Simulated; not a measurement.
**GaH₃ (triplet): one geometry, many settings at distance Ga1–H2 = 5.389 Å**

What do other methods and options give for GaH₃ (triplet) at this geometry, and how long do they take?

Program: an electronic-structure code, Gaussian basis. Level of theory: the settings change from run to run. These are calculated values, not measurements.

13 further runs of the same task are left out: 9 that didn't finish, 4 set aside as unsound or not needed.

### 1 What is computed

The geometry derives from a PBE0/def2-TZVP stationary point (not a proven minimum). One bond is set to the value named and the two fragments are kept rigid. No spin-orbit coupling is included. The filled d shell of Ga may be among the frozen orbitals whatever the setting's name suggests; the logs give the count.

4 atoms, charge 0, spin multiplicity 3.

Atoms are counted from 1 here; the program's logs count them from 0.

Bond lengths: Ga1–H3 1.955 Å, Ga1–H4 1.955 Å, H3–H4 0.811 Å. Angles: H3–Ga1–H4 23.9°, Ga1–H3–H4 78.0°, Ga1–H4–H3 78.0°.

### 2 CCSD on ROHF/cc-pVDZ

File in.yaml:

```yaml
crystal:
  periodic: [false, false, false]
  atoms:
    - {symbol: Ga, position_ang: [0.000000, 0.077789, -0.029207]}
    - {symbol: H, position_ang: [0.000000, -5.040750, -1.714995]}
    - {symbol: H, position_ang: [0.405418, -0.170095, 1.867669]}
    - {symbol: H, position_ang: [-0.405418, -0.170095, 1.867669]}
basis:
  gaussian: {orbitals: cc-pVDZ}
magnetization: {spin_polarized: false, initial_magnetization: 2}
correlation: {method: ccsd, electrons: outside_noble_gas}
output: {forces: true}
```

Run with:

```console
dft run in.yaml --threads 1 --pin off --events-out ev --progress --plain --max-ram 2393MiB
```

The log of the run, shortened:

```text
Functional definition: HF
  name "HF"
  cite "Fock, Z. Phys. 61, 126 (1930) doi:10.1007/BF01340294"
  parent pbe
[...]
453 factors; integrals over basis functions are off by at most 9.9e-4 eV
[...]
mean field -52376.32256726 eV, -1924.7943524004 hartree, gradient 8.8e-6 eV, S^2 2.000000; 7 other end points of the search recorded, 0 dependent functions left out
[...]
determinant -52376.32256726 eV, -1924.7943524004 hartree, with singles and doubles -52378.72945362 eV, -1924.8828038426 hartree
determinant -52375.91759885 eV, -1924.7794700856 hartree, with singles and doubles -52378.30416220 eV, -1924.8671746712 hartree
determinant -52373.77345847 eV, -1924.7006743799 hartree, with singles and doubles -52376.29566606 eV, -1924.7933637994 hartree
determinant -52376.32256726 eV, -1924.7943524004 hartree, with singles and doubles -52378.70960405 eV, -1924.8820743843 hartree
determinant -52375.91759885 eV, -1924.7794700856 hartree, with singles and doubles -52378.27565257 eV, -1924.8661269615 hartree
14 core orbitals not correlated: weight in the atoms' cores, before any rotation towards them, 0.998 or more for the frozen orbitals, at most 0.002 for the correlated occupied ones
reference -52376.32256726 eV, -1924.7943524004 hartree; 4, 2 occupied and 24, 26 virtual orbitals, 453 factors
second order -1.74116100 eV of doubles, -0.04028230 eV of singles
cycle   1  -2.38703631 eV  change    4.8e-7 eV  update   1.6e-6
[...]
cycle   5  -2.38703603 eV  change   -3.4e-8 eV  update   2.1e-7
[...]
Total energy: -52378.70960329 eV, -1924.8820743564 hartree
Atom 0 at     0.000000     0.077789    -0.029207 Å, force    -0.000000     0.169889    -1.304444 eV/Å
Atom 1 at     0.000000    -5.040750    -1.714995 Å, force    -0.000000     0.000609     0.000224 eV/Å
Atom 2 at     0.405418    -0.170095     1.867669 Å, force    -0.225518    -0.085249     0.652110 eV/Å
Atom 3 at    -0.405418    -0.170095     1.867669 Å, force     0.225518    -0.085249     0.652110 eV/Å
Dipole moment:     0.000000    -0.025818     0.193367 e Å
```

Wall time 2.2 s (1 thread of Arm Neoverse V2, shared host).

From the report: correlation -2.3870 eV; T1 0.017; largest double amplitude 0.10.

### 3 MP2 on ROHF/cc-pVDZ

Edit in.yaml of step 2 so:

```diff
@@ -10,3 +10,2 @@
 magnetization: {spin_polarized: false, initial_magnetization: 2}
-correlation: {method: ccsd, electrons: outside_noble_gas}
-output: {forces: true}
+correlation: {method: mp2, electrons: valence}
```

The command is unchanged.

The log of the run, shortened:

```text
Functional definition: HF
  name "HF"
  cite "Fock, Z. Phys. 61, 126 (1930) doi:10.1007/BF01340294"
  parent pbe
[...]
453 factors; integrals over basis functions are off by at most 9.9e-4 eV
[...]
mean field -52376.32256726 eV, -1924.7943524004 hartree, gradient 8.8e-6 eV, S^2 2.000000; 6 other end points of the search recorded, 0 dependent functions left out
[...]
9 core orbitals not correlated: weight in the atoms' cores, before any rotation towards them, 1.000 or more for the frozen orbitals, at most 0.000 for the correlated occupied ones
reference -52376.32256726 eV, -1924.7943524004 hartree; 9, 7 occupied and 24, 26 virtual orbitals, 453 factors
second order -2.20557455 eV of doubles, -0.04235489 eV of singles
Total energy: -52378.57049671 eV, -1924.8769622837 hartree
```

Run time: 0.99 s. Hardware: 1 thread of Arm Neoverse V2, shared host.

### 4 HF/def2-SVP

Edit in.yaml of step 3 so:

```diff
@@ -8,4 +8,6 @@
 basis:
-  gaussian: {orbitals: cc-pVDZ}
-magnetization: {spin_polarized: false, initial_magnetization: 2}
-correlation: {method: mp2, electrons: valence}
+  gaussian: {orbitals: def2-SVP, point_charges: [{charge: -1.00, position_ang: [2.955, 0.473, -0.767]}]}
+magnetization: {spin_polarized: true, initial_magnetization: 2}
+hamiltonian: {xc: hf}
+scf: {lower_state_search: off}
+output: {orbitals: {seedname: orbitals}}
```

Same command.

The log of the run:

```text
Functional definition: HF
  name "HF"
  cite "Fock, Z. Phys. 61, 126 (1930) doi:10.1007/BF01340294"
  parent pbe
  exchange = exact_x
  correlation = 0
these checks for a lower state are left out or cut short: stability, starts, cluster_reference, orbital_swaps, neighbouring_geometries, increment
474 factors; integrals over basis functions are off by at most 7.8e-4 eV
mean field evaluation 1: about -52369.8586 eV, gradient 6.3e0 eV
mean field evaluation 2: about -52369.8745 eV, gradient 6.3e0 eV
mean field evaluation 4: about -52370.4993 eV, gradient 1.1e0 eV
mean field evaluation 8: about -52370.5319 eV, gradient 1.8e-1 eV
mean field evaluation 16: about -52370.6009 eV, gradient 9.2e-1 eV
mean field -52370.65565819 eV, -1924.5860973332 hartree, gradient 4.7e-6 eV, S^2 2.022103; 0 other end points of the search recorded, 0 dependent functions left out
reference -52370.65565819 eV, -1924.5860973332 hartree; 18, 16 occupied and 29, 31 virtual orbitals, 474 factors
Total energy: -52370.65565819 eV, -1924.5860973332 hartree
Checks for a lower state left out: stability, starts, cluster_reference, orbital_swaps, neighbouring_geometries, increment
```

Wall time 0.33 s (1 thread of Arm Neoverse V2, shared host).

From the report: ⟨S²⟩ of the determinant 2.022 (pure triplet: 2.00).

### 5 MP2 on ROHF/cc-pVDZ

File in.yaml:

```yaml
crystal:
  periodic: [false, false, false]
  atoms:
    - {symbol: Ga, position_ang: [0.000000, 0.077789, -0.029207]}
    - {symbol: H, position_ang: [0.000000, -5.040750, -1.714995]}
    - {symbol: H, position_ang: [0.405418, -0.170095, 1.867669]}
    - {symbol: H, position_ang: [-0.405418, -0.170095, 1.867669]}
basis:
  gaussian: {orbitals: cc-pVDZ}
magnetization: {spin_polarized: false, initial_magnetization: 2}
correlation: {method: mp2, electrons: all}
output: {forces: true}
```

Same command.

The log of the run, shortened:

```text
Functional definition: HF
  name "HF"
  cite "Fock, Z. Phys. 61, 126 (1930) doi:10.1007/BF01340294"
  parent pbe
[...]
453 factors; integrals over basis functions are off by at most 9.9e-4 eV
[...]
mean field -52376.32256726 eV, -1924.7943524004 hartree, gradient 8.8e-6 eV, S^2 2.000000; 6 other end points of the search recorded, 0 dependent functions left out
[...]
reference -52376.32256726 eV, -1924.7943524004 hartree; 18, 16 occupied and 24, 26 virtual orbitals, 453 factors
second order -2.40890896 eV of doubles, -0.04237419 eV of singles
[...]
Total energy: -52378.77385041 eV, -1924.8844353945 hartree
Atom 0 at     0.000000     0.077789    -0.029207 Å, force    -0.000000     0.148394    -1.141210 eV/Å
Atom 1 at     0.000000    -5.040750    -1.714995 Å, force    -0.000000     0.000769     0.000277 eV/Å
Atom 2 at     0.405418    -0.170095     1.867669 Å, force    -0.345139    -0.074581     0.570466 eV/Å
Atom 3 at    -0.405418    -0.170095     1.867669 Å, force     0.345139    -0.074581     0.570466 eV/Å
Dipole moment:     0.000000    -0.026203     0.196289 e Å
```

Wall time 1.4 s (1 thread of Arm Neoverse V2, shared host).

### 6 CCSD on UHF/cc-pVDZ

Edit in.yaml of step 5 so:

```diff
@@ -9,4 +9,4 @@
   gaussian: {orbitals: cc-pVDZ}
-magnetization: {spin_polarized: false, initial_magnetization: 2}
-correlation: {method: mp2, electrons: all}
-output: {forces: true}
+magnetization: {spin_polarized: true, initial_magnetization: 2}
+hamiltonian: {pseudopotentials: {relativity: none}}
+correlation: {method: ccsd, electrons: all}
```

Same command.

The log of the run, shortened:

```text
Functional definition: HF
  name "HF"
  cite "Fock, Z. Phys. 61, 126 (1930) doi:10.1007/BF01340294"
  parent pbe
[...]
453 factors; integrals over basis functions are off by at most 9.9e-4 eV
[...]
mean field -52376.40134295 eV, -1924.7972473536 hartree, gradient 2.5e-6 eV, S^2 2.016755; 10 other end points of the search recorded, 0 dependent functions left out
determinant -52376.40134295 eV, -1924.7972473536 hartree, with singles and doubles -52379.37975084 eV, -1924.9067018247 hartree
determinant -52376.00568530 eV, -1924.7827072031 hartree, with singles and doubles -52378.95036340 eV, -1924.8909221273 hartree
determinant -52374.20038751 eV, -1924.7163637329 hartree, with singles and doubles -52376.29570538 eV, -1924.7933652443 hartree
determinant -52373.83005758 eV, -1924.7027543591 hartree, with singles and doubles -52376.94725869 eV, -1924.8173093868 hartree
determinant -52376.40134295 eV, -1924.7972473536 hartree, with singles and doubles -52379.37944472 eV, -1924.9066905748 hartree
determinant -52376.00568530 eV, -1924.7827072031 hartree, with singles and doubles -52378.95000774 eV, -1924.8909090569 hartree
reference -52376.40134295 eV, -1924.7972473536 hartree; 18, 16 occupied and 24, 26 virtual orbitals, 453 factors
second order -2.36057926 eV of doubles, -0.00000000 eV of singles
cycle   1  -2.97810851 eV  change   -6.7e-6 eV  update   3.1e-6
Total energy: -52379.37945146 eV, -1924.9066908225 hartree
```

Wall time 10 s (1 thread of Arm Neoverse V2, shared host).

From the report: ⟨S²⟩ of the determinant 2.017 (pure triplet: 2.00); correlation -2.9781 eV; T1 0.007; largest double amplitude 0.09.

### 7 MRCISD+Q(relaxed)(10,8)/STO-3G

File in.yaml:

```yaml
crystal:
  periodic: [false, false, false]
  atoms:
    - {symbol: Ga, position_ang: [0.000000, 0.077789, -0.029207]}
    - {symbol: H, position_ang: [0.000000, -5.040750, -1.714995]}
    - {symbol: H, position_ang: [0.405418, -0.170095, 1.867669]}
    - {symbol: H, position_ang: [-0.405418, -0.170095, 1.867669]}
basis:
  gaussian: {orbitals: STO-3G}
magnetization: {spin_polarized: false, initial_magnetization: 2}
correlation: {method: fic_mrcisd_q_relaxed, electrons: valence, active_space: {window: {electrons: 10, orbitals: 8}}}
```

The command is unchanged.

The log of the run, shortened:

```text
Functional definition: HF
  name "HF"
  cite "Fock, Z. Phys. 61, 126 (1930) doi:10.1007/BF01340294"
  parent pbe
[...]
203 factors; integrals over basis functions are off by at most 9.5e-6 eV
[...]
mean field -51768.32616797 eV, -1902.4508968413 hartree, gradient 7.3e-7 eV, S^2 2.000000; 23 other end points of the search recorded, 0 dependent functions left out
reference -51768.32616797 eV, -1902.4508968413 hartree; 18, 16 occupied and 3, 5 virtual orbitals, 203 factors
state -51770.41755093 eV, -1902.5277537473 hartree
contracted CI cycle   1: correlation -0.00000000 eV, -0.0000000000 hartree, residual 2.80e0 eV
contracted CI cycle   2: correlation -0.33603922 eV, -0.0123492136 hartree, residual 8.98e-1 eV
contracted CI cycle   3: correlation -0.36893369 eV, -0.0135580631 hartree, residual 2.37e-1 eV
contracted CI cycle   4: correlation -0.37170347 eV, -0.0136598507 hartree, residual 1.61e-1 eV
[...]
contracted CI cycle   6: correlation -0.64049176 eV, -0.0235376379 hartree, residual 9.98e-2 eV
contracted CI cycle   7: correlation -0.64075924 eV, -0.0235474679 hartree, residual 4.51e-2 eV
contracted CI cycle   8: correlation -0.64080867 eV, -0.0235492844 hartree, residual 1.69e-2 eV
contracted CI cycle   9: correlation -0.64081717 eV, -0.0235495965 hartree, residual 8.51e-3 eV
contracted CI cycle  10: correlation -0.64081968 eV, -0.0235496887 hartree, residual 4.82e-3 eV
contracted CI cycle  11: correlation -0.64082054 eV, -0.0235497205 hartree, residual 3.52e-3 eV
contracted CI cycle  12: correlation -0.64082098 eV, -0.0235497368 hartree, residual 1.80e-3 eV
state -51770.15181327 eV, -1902.5179880684 hartree; corrected -51770.80473084 eV, -1902.5419823467 hartree
state -51770.15181327 eV, -1902.5179880684 hartree; corrected -51770.80473084 eV, -1902.5419823467 hartree
WARN: the results are in doubt because another end's mean lies 0.266 eV lower, and its corrected mean 0.003 eV higher
Total energy: -51770.80473084 eV, -1902.5419823467 hartree
In doubt: another end's mean lies 0.266 eV lower, and its corrected mean 0.003 eV higher
```

Wall time 21 s (1 thread of Arm Neoverse V2, shared host); peak memory 0.27 GiB.

From the report: 3,136 determinants; active occupations 2.00, 2.00, 1.97, 1.00, 1.00, 1.00, 1.00, 0.03. Mind the lines of doubt at the end of the log.

### 8 The runs in one table

Where basis and cores are those of an earlier FCI/cc-pVDZ run (-52378.7649 eV), and the state is the same kind, the miss against it is given. † marks a result that the program doubts.

```tsv
level	correlated	functions	energy (eV)	from FCI (meV)	time
CCSD on ROHF/cc-pVDZ	outside noble gas	42	-52378.7096	55.3	2.2 s
MP2 on ROHF/cc-pVDZ	valence	42	-52378.5705		0.99 s
HF/def2-SVP (beside a point charge)		47	-52370.6557		0.33 s
MP2 on ROHF/cc-pVDZ	all	42	-52378.7739		1.4 s
CCSD on UHF/cc-pVDZ	all	42	-52379.3795		10 s
MRCISD+Q(relaxed)(10,8)/STO-3G †	valence	21	-51770.8047		21 s
```

### 9 Results

```
quantity                                        value
    runs                                            6
quickest  HF/def2-SVP (beside a point charge), 0.33 s
 slowest       MRCISD+Q(relaxed)(10,8)/STO-3G †, 21 s
```

**Reading.** Total energies in different bases, with other cores or another treatment of relativity can't be set against each other. MRCISD+Q(relaxed)(10,8)/STO-3G † took 62 times as long as HF/def2-SVP (beside a point charge); the jobs differ in more than the method.
